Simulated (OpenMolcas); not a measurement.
# Ra: CASSCF and CASPT2 terms and fine-structure levels, part 2 of 3

Aim: the low terms and levels of Ra, with their order and spacing, then second-order correlation under several settings.

OpenMolcas 26.06; ANO-RCC, DKH2, active space 2 electrons in 9 orbitals (6d 7s 7p), orbitals: per spin and parity.

### 8 CASPT2: IPEA 0.25, imaginary shift 0.1 (closed shells correlated: 6s 6p)

a.inp

```
>>> COPY JOB001 $Project.JobIph
&CASPT2
Multistate=18 1 2 3 4 5 6 7 8 9 10 11 12 13 14 15 16 17 18
Frozen=20 19
IPEA=0.25
Imaginary=0.1
MaxIter=60
WThr=0.0 0.3 0.05
PrWF=0.5
NoMix
>>> COPY JOB002 $Project.JobIph
&CASPT2
Multistate=21 1 2 3 4 5 6 7 8 9 10 11 12 13 14 15 16 17 18 19 20 21
Frozen=20 19
IPEA=0.25
Imaginary=0.1
MaxIter=60
WThr=0.0 0.3 0.05
PrWF=0.5
NoMix
>>> COPY JOB003 $Project.JobIph
&CASPT2
Multistate=18 1 2 3 4 5 6 7 8 9 10 11 12 13 14 15 16 17 18
Frozen=20 19
IPEA=0.25
Imaginary=0.1
MaxIter=60
WThr=0.0 0.3 0.05
PrWF=0.5
NoMix
>>> COPY JOB004 $Project.JobIph
&CASPT2
Multistate=15 1 2 3 4 5 6 7 8 9 10 11 12 13 14 15
Frozen=20 19
IPEA=0.25
Imaginary=0.1
MaxIter=60
WThr=0.0 0.3 0.05
PrWF=0.5
NoMix
```

Log:

```text
Orbital specifications:
      -----------------------

      Symmetry species                           1   2
                                                ag  au
      Frozen orbitals                           20  19
      Inactive orbitals                          1   3
      Active orbitals                            6   3
      Secondary orbitals                        43  43
      Deleted orbitals                           0   0
      Number of basis functions                 70  68
Type of calculation                        MS-CASPT2
      Fock operator                              state-specific
      IPEA shift                                 0.25
      Real shift                                 0.00
      Imaginary shift                            0.10
      The input orbitals will be transformed to quasi-canonical
Reference energy:      -24947.7159005565
      E2 (Non-variational):      -0.1834262615
      Shift correction:          -0.0004353460
      E2 (Variational):          -0.1838616075
      Total energy:          -24947.8997621640
      Residual norm:              0.0000005440
      Reference weight:           0.93180
      Contributions to the CASPT2 correlation energy
      Active & Virtual Only:         -0.0036766964
      One Inactive Excited:          -0.0391586281
      Two Inactive Excited:          -0.1405909370
Reference energy:      -24947.7159005565
      E2 (Non-variational):      -0.1834267054
      Shift correction:          -0.0004353411
      E2 (Variational):          -0.1838620465
      Total energy:          -24947.8997626030
      Residual norm:              0.0000005422
      Reference weight:           0.93180
      Contributions to the CASPT2 correlation energy
      Active & Virtual Only:         -0.0036767176
      One Inactive Excited:          -0.0391591516
      Two Inactive Excited:          -0.1405908362
::    CASPT2 Root  1     Total energy: -24947.89976216
::    CASPT2 Root  2     Total energy: -24947.89976260
::    CASPT2 Root  3     Total energy: -24947.89976374
::    CASPT2 Root  4     Total energy: -24947.89976243
::    CASPT2 Root  5     Total energy: -24947.89976387
::    CASPT2 Root  6     Total energy: -24947.81902991
::    CASPT2 Root  7     Total energy: -24947.81902990
::    CASPT2 Root  8     Total energy: -24947.81902991
::    CASPT2 Root  9     Total energy: -24947.82635476
::    CASPT2 Root 10     Total energy: -24947.82657272
::    CASPT2 Root 11     Total energy: -24947.82681713
::    CASPT2 Root 12     Total energy: -24947.82649287
::    CASPT2 Root 13     Total energy: -24947.82635238
::    CASPT2 Root 14     Total energy: -24947.82678046
::    CASPT2 Root 15     Total energy: -24947.82652249
::    CASPT2 Root 16     Total energy: -24947.78368896
::    CASPT2 Root 17     Total energy: -24947.78368896
::    CASPT2 Root 18     Total energy: -24947.78368894
::    MS-CASPT2 Root  1     Total energy: -24947.89976503
::    MS-CASPT2 Root  2     Total energy: -24947.89976414
::    MS-CASPT2 Root  3     Total energy: -24947.89976358
::    MS-CASPT2 Root  4     Total energy: -24947.89976215
::    MS-CASPT2 Root  5     Total energy: -24947.89975994
::    MS-CASPT2 Root  6     Total energy: -24947.82738055
::    MS-CASPT2 Root  7     Total energy: -24947.82705433
::    MS-CASPT2 Root  8     Total energy: -24947.82665361
::    MS-CASPT2 Root  9     Total energy: -24947.82651144
::    MS-CASPT2 Root 10     Total energy: -24947.82634295
::    MS-CASPT2 Root 11     Total energy: -24947.82608669
::    MS-CASPT2 Root 12     Total energy: -24947.82591878
Orbital specifications:
      -----------------------

      Symmetry species                           1   2
                                                ag  au
      Frozen orbitals                           20  19
      Inactive orbitals                          1   3
      Active orbitals                            6   3
      Secondary orbitals                        43  43
      Deleted orbitals                           0   0
      Number of basis functions                 70  68
Type of calculation                        MS-CASPT2
      Fock operator                              state-specific
      IPEA shift                                 0.25
      Real shift                                 0.00
      Imaginary shift                            0.10
      The input orbitals will be transformed to quasi-canonical
Reference energy:      -24947.7873828666
      E2 (Non-variational):      -0.1765467258
      Shift correction:          -0.0003506732
      E2 (Variational):          -0.1768973990
      Total energy:          -24947.9642802656
      Residual norm:              0.0000000802
      Reference weight:           0.93747
      Contributions to the CASPT2 correlation energy
      Active & Virtual Only:         -0.0017504496
      One Inactive Excited:          -0.0306603100
      Two Inactive Excited:          -0.1441359661
Reference energy:      -24947.7061321829
      E2 (Non-variational):      -0.1793634472
      Shift correction:          -0.0005578834
      E2 (Variational):          -0.1799213306
      Total energy:          -24947.8860535135
      Residual norm:              0.0000000851
      Reference weight:           0.93099
      Contributions to the CASPT2 correlation energy
      Active & Virtual Only:         -0.0054654646
      One Inactive Excited:          -0.0327616344
      Two Inactive Excited:          -0.1411363482
::    CASPT2 Root  1     Total energy: -24947.96428027
::    CASPT2 Root  2     Total energy: -24947.88605351
::    CASPT2 Root  3     Total energy: -24947.88615408
::    CASPT2 Root  4     Total energy: -24947.88617571
::    CASPT2 Root  5     Total energy: -24947.88620245
::    CASPT2 Root  6     Total energy: -24947.88630417
::    CASPT2 Root  7     Total energy: -24947.82310482
::    CASPT2 Root  8     Total energy: -24947.82308675
::    CASPT2 Root  9     Total energy: -24947.82307285
::    CASPT2 Root 10     Total energy: -24947.82310508
::    CASPT2 Root 11     Total energy: -24947.82310676
::    CASPT2 Root 12     Total energy: -24947.81710842
::    CASPT2 Root 13     Total energy: -24947.81069286
::    CASPT2 Root 14     Total energy: -24947.80885650
::    CASPT2 Root 15     Total energy: -24947.80963802
::    CASPT2 Root 16     Total energy: -24947.80970437
::    CASPT2 Root 17     Total energy: -24947.80933355
::    CASPT2 Root 18     Total energy: -24947.80963644
::    CASPT2 Root 19     Total energy: -24947.81015586
::    CASPT2 Root 20     Total energy: -24947.80950396
::    CASPT2 Root 21     Total energy: -24947.81064600
::    MS-CASPT2 Root  1     Total energy: -24947.96465035
::    MS-CASPT2 Root  2     Total energy: -24947.88682604
::    MS-CASPT2 Root  3     Total energy: -24947.88664564
::    MS-CASPT2 Root  4     Total energy: -24947.88648894
::    MS-CASPT2 Root  5     Total energy: -24947.88624889
::    MS-CASPT2 Root  6     Total energy: -24947.88601493
::    MS-CASPT2 Root  7     Total energy: -24947.82287230
::    MS-CASPT2 Root  8     Total energy: -24947.82286097
::    MS-CASPT2 Root  9     Total energy: -24947.82285368
Orbital specifications:
      -----------------------

      Symmetry species                           1   2
                                                ag  au
      Frozen orbitals                           20  19
      Inactive orbitals                          1   3
      Active orbitals                            6   3
      Secondary orbitals                        43  43
      Deleted orbitals                           0   0
      Number of basis functions                 70  68
Type of calculation                        MS-CASPT2
      Fock operator                              state-specific
      IPEA shift                                 0.25
      Real shift                                 0.00
      Imaginary shift                            0.10
      The input orbitals will be transformed to quasi-canonical
Reference energy:      -24947.7265647218
      E2 (Non-variational):      -0.1699761355
      Shift correction:          -0.0006207312
      E2 (Variational):          -0.1705968667
      Total energy:          -24947.8971615885
      Residual norm:              0.0000005418
      Reference weight:           0.93636
      Contributions to the CASPT2 correlation energy
      Active & Virtual Only:         -0.0032428277
      One Inactive Excited:          -0.0223817841
      Two Inactive Excited:          -0.1443515238
Reference energy:      -24947.7265647218
      E2 (Non-variational):      -0.1699759496
      Shift correction:          -0.0006207257
      E2 (Variational):          -0.1705966753
      Total energy:          -24947.8971613971
      Residual norm:              0.0000005418
      Reference weight:           0.93636
      Contributions to the CASPT2 correlation energy
      Active & Virtual Only:         -0.0032428270
      One Inactive Excited:          -0.0223815995
      Two Inactive Excited:          -0.1443515231
::    CASPT2 Root  1     Total energy: -24947.89716159
::    CASPT2 Root  2     Total energy: -24947.89716140
::    CASPT2 Root  3     Total energy: -24947.89716196
::    CASPT2 Root  4     Total energy: -24947.82839600
::    CASPT2 Root  5     Total energy: -24947.82805355
::    CASPT2 Root  6     Total energy: -24947.82898139
::    CASPT2 Root  7     Total energy: -24947.82897418
::    CASPT2 Root  8     Total energy: -24947.82844092
::    CASPT2 Root  9     Total energy: -24947.82839421
::    CASPT2 Root 10     Total energy: -24947.82873396
::    CASPT2 Root 11     Total energy: -24947.81573490
::    CASPT2 Root 12     Total energy: -24947.81575785
::    CASPT2 Root 13     Total energy: -24947.81575783
::    CASPT2 Root 14     Total energy: -24947.81575784
::    CASPT2 Root 15     Total energy: -24947.81575767
::    CASPT2 Root 16     Total energy: -24947.81356903
::    CASPT2 Root 17     Total energy: -24947.81356879
::    CASPT2 Root 18     Total energy: -24947.81356903
::    MS-CASPT2 Root  1     Total energy: -24947.89721494
::    MS-CASPT2 Root  2     Total energy: -24947.89721466
::    MS-CASPT2 Root  3     Total energy: -24947.89721448
::    MS-CASPT2 Root  4     Total energy: -24947.82903064
::    MS-CASPT2 Root  5     Total energy: -24947.82901260
::    MS-CASPT2 Root  6     Total energy: -24947.82877119
::    MS-CASPT2 Root  7     Total energy: -24947.82860445
::    MS-CASPT2 Root  8     Total energy: -24947.82836831
::    MS-CASPT2 Root  9     Total energy: -24947.82826887
::    MS-CASPT2 Root 10     Total energy: -24947.82803937
::    MS-CASPT2 Root 11     Total energy: -24947.81575291
::    MS-CASPT2 Root 12     Total energy: -24947.81574520
Orbital specifications:
      -----------------------

      Symmetry species                           1   2
                                                ag  au
      Frozen orbitals                           20  19
      Inactive orbitals                          1   3
      Active orbitals                            6   3
      Secondary orbitals                        43  43
      Deleted orbitals                           0   0
      Number of basis functions                 70  68
Type of calculation                        MS-CASPT2
      Fock operator                              state-specific
      IPEA shift                                 0.25
      Real shift                                 0.00
      Imaginary shift                            0.10
      The input orbitals will be transformed to quasi-canonical
Reference energy:      -24947.6960347387
      E2 (Non-variational):      -0.1774889618
      Shift correction:          -0.0007302451
      E2 (Variational):          -0.1782192069
      Total energy:          -24947.8742539456
      Residual norm:              0.0000001205
      Reference weight:           0.92833
      Contributions to the CASPT2 correlation energy
      Active & Virtual Only:         -0.0048122672
      One Inactive Excited:          -0.0290031007
      Two Inactive Excited:          -0.1436735939
Reference energy:      -24947.6960347387
      E2 (Non-variational):      -0.1774889624
      Shift correction:          -0.0007302453
      E2 (Variational):          -0.1782192077
      Total energy:          -24947.8742539464
      Residual norm:              0.0000001205
      Reference weight:           0.92833
      Contributions to the CASPT2 correlation energy
      Active & Virtual Only:         -0.0048122669
      One Inactive Excited:          -0.0290031015
      Two Inactive Excited:          -0.1436735940
::    CASPT2 Root  1     Total energy: -24947.87425395
::    CASPT2 Root  2     Total energy: -24947.87425395
::    CASPT2 Root  3     Total energy: -24947.87425391
::    CASPT2 Root  4     Total energy: -24947.82602610
::    CASPT2 Root  5     Total energy: -24947.82603389
::    CASPT2 Root  6     Total energy: -24947.82603386
::    CASPT2 Root  7     Total energy: -24947.82603337
::    CASPT2 Root  8     Total energy: -24947.82603388
::    CASPT2 Root  9     Total energy: -24947.80533211
::    CASPT2 Root 10     Total energy: -24947.80510394
::    CASPT2 Root 11     Total energy: -24947.80652938
::    CASPT2 Root 12     Total energy: -24947.80653511
::    CASPT2 Root 13     Total energy: -24947.80556839
::    CASPT2 Root 14     Total energy: -24947.80553500
::    CASPT2 Root 15     Total energy: -24947.80572702
::    MS-CASPT2 Root  1     Total energy: -24947.87425562
::    MS-CASPT2 Root  2     Total energy: -24947.87425533
::    MS-CASPT2 Root  3     Total energy: -24947.87425508
::    MS-CASPT2 Root  4     Total energy: -24947.82604506
::    MS-CASPT2 Root  5     Total energy: -24947.82604213
::    MS-CASPT2 Root  6     Total energy: -24947.82603803
::    MS-CASPT2 Root  7     Total energy: -24947.82603476
::    MS-CASPT2 Root  8     Total energy: -24947.82602426
::    MS-CASPT2 Root  9     Total energy: -24947.80655337
::    MS-CASPT2 Root 10     Total energy: -24947.80653712
::    MS-CASPT2 Root 11     Total energy: -24947.80572914
::    MS-CASPT2 Root 12     Total energy: -24947.80559652
::    MS-CASPT2 Root 13     Total energy: -24947.80548423
::    MS-CASPT2 Root 14     Total energy: -24947.80532093
::    MS-CASPT2 Root 15     Total energy: -24947.80508224
```

This run: 2.1 min of run time, 1 thread of Arm Neoverse V1, shared host.

SS-CASPT2: lowest energy less the reference's lowest, -0.1769 hartree; reference weights 0.911 to 0.937. These are the single-state energies of the run (the lines without MS-).

The roots that group into whole terms:

```csv
configuration,term,E (cm⁻¹),spread (cm-1)
7s²,¹S,0.0,0
6d 7s,³D,14160,0
7s 7p,³P°,14730,0
6d 7s,¹D,17140,55
7s 7p,¹P°,19760,0
6d 7p,³F°,29790,204
6d²,³F,30230,102
6d 7p,¹D°,30340,2
6d²,¹D,30990,7
7p²,³P,31880,0
6d²,¹S,32300,0
6d 7p,³D°,32600,5
6d 7p,³P°,33080,0
6d²,¹G,33910,403
6d 7p,¹F°,34790,314
```

Fine-structure levels, from the RASSI matrix with the averaged CASPT2 term energies on its diagonal:

```
Configuration  Term  J  E (cm⁻¹)  Leading %
          7s²    ¹S  0       0.0        100
        6d 7s    ³D  1     13420        100
        7s 7p   ³P°  0     13630        100
        6d 7s    ³D  2     13840         97
        7s 7p   ³P°  1     14120         99
        6d 7s    ³D  3     14670        100
        7s 7p   ³P°  2     15300        100
        6d 7s    ¹D  2     17230         97
        7s 7p   ¹P°  1     19810         99
        6d 7p   ³F°  2     27940         89
          6d²    ³F  2     29010         87
        6d 7p   ³F°  3     29370         99
          7p²    ³P  0     29400         68
          6d²    ³F  3     29990        100
        6d 7p   ¹D°  2     30350         82
          6d²    ¹D  2     30740         67
          6d²    ³F  4     30910         98
        6d 7p   ³F°  4     30990        100
          7p²    ³P  1     31320        100
        6d 7p   ³D°  1     31520         98
        6d 7p   ³D°  2     32230         87
        6d 7p   ³P°  0     32690        100
        6d 7p   ³P°  1     32930         98
          7p²    ³P  2     32940         78
```

(Part 2 of 3 ends here.)
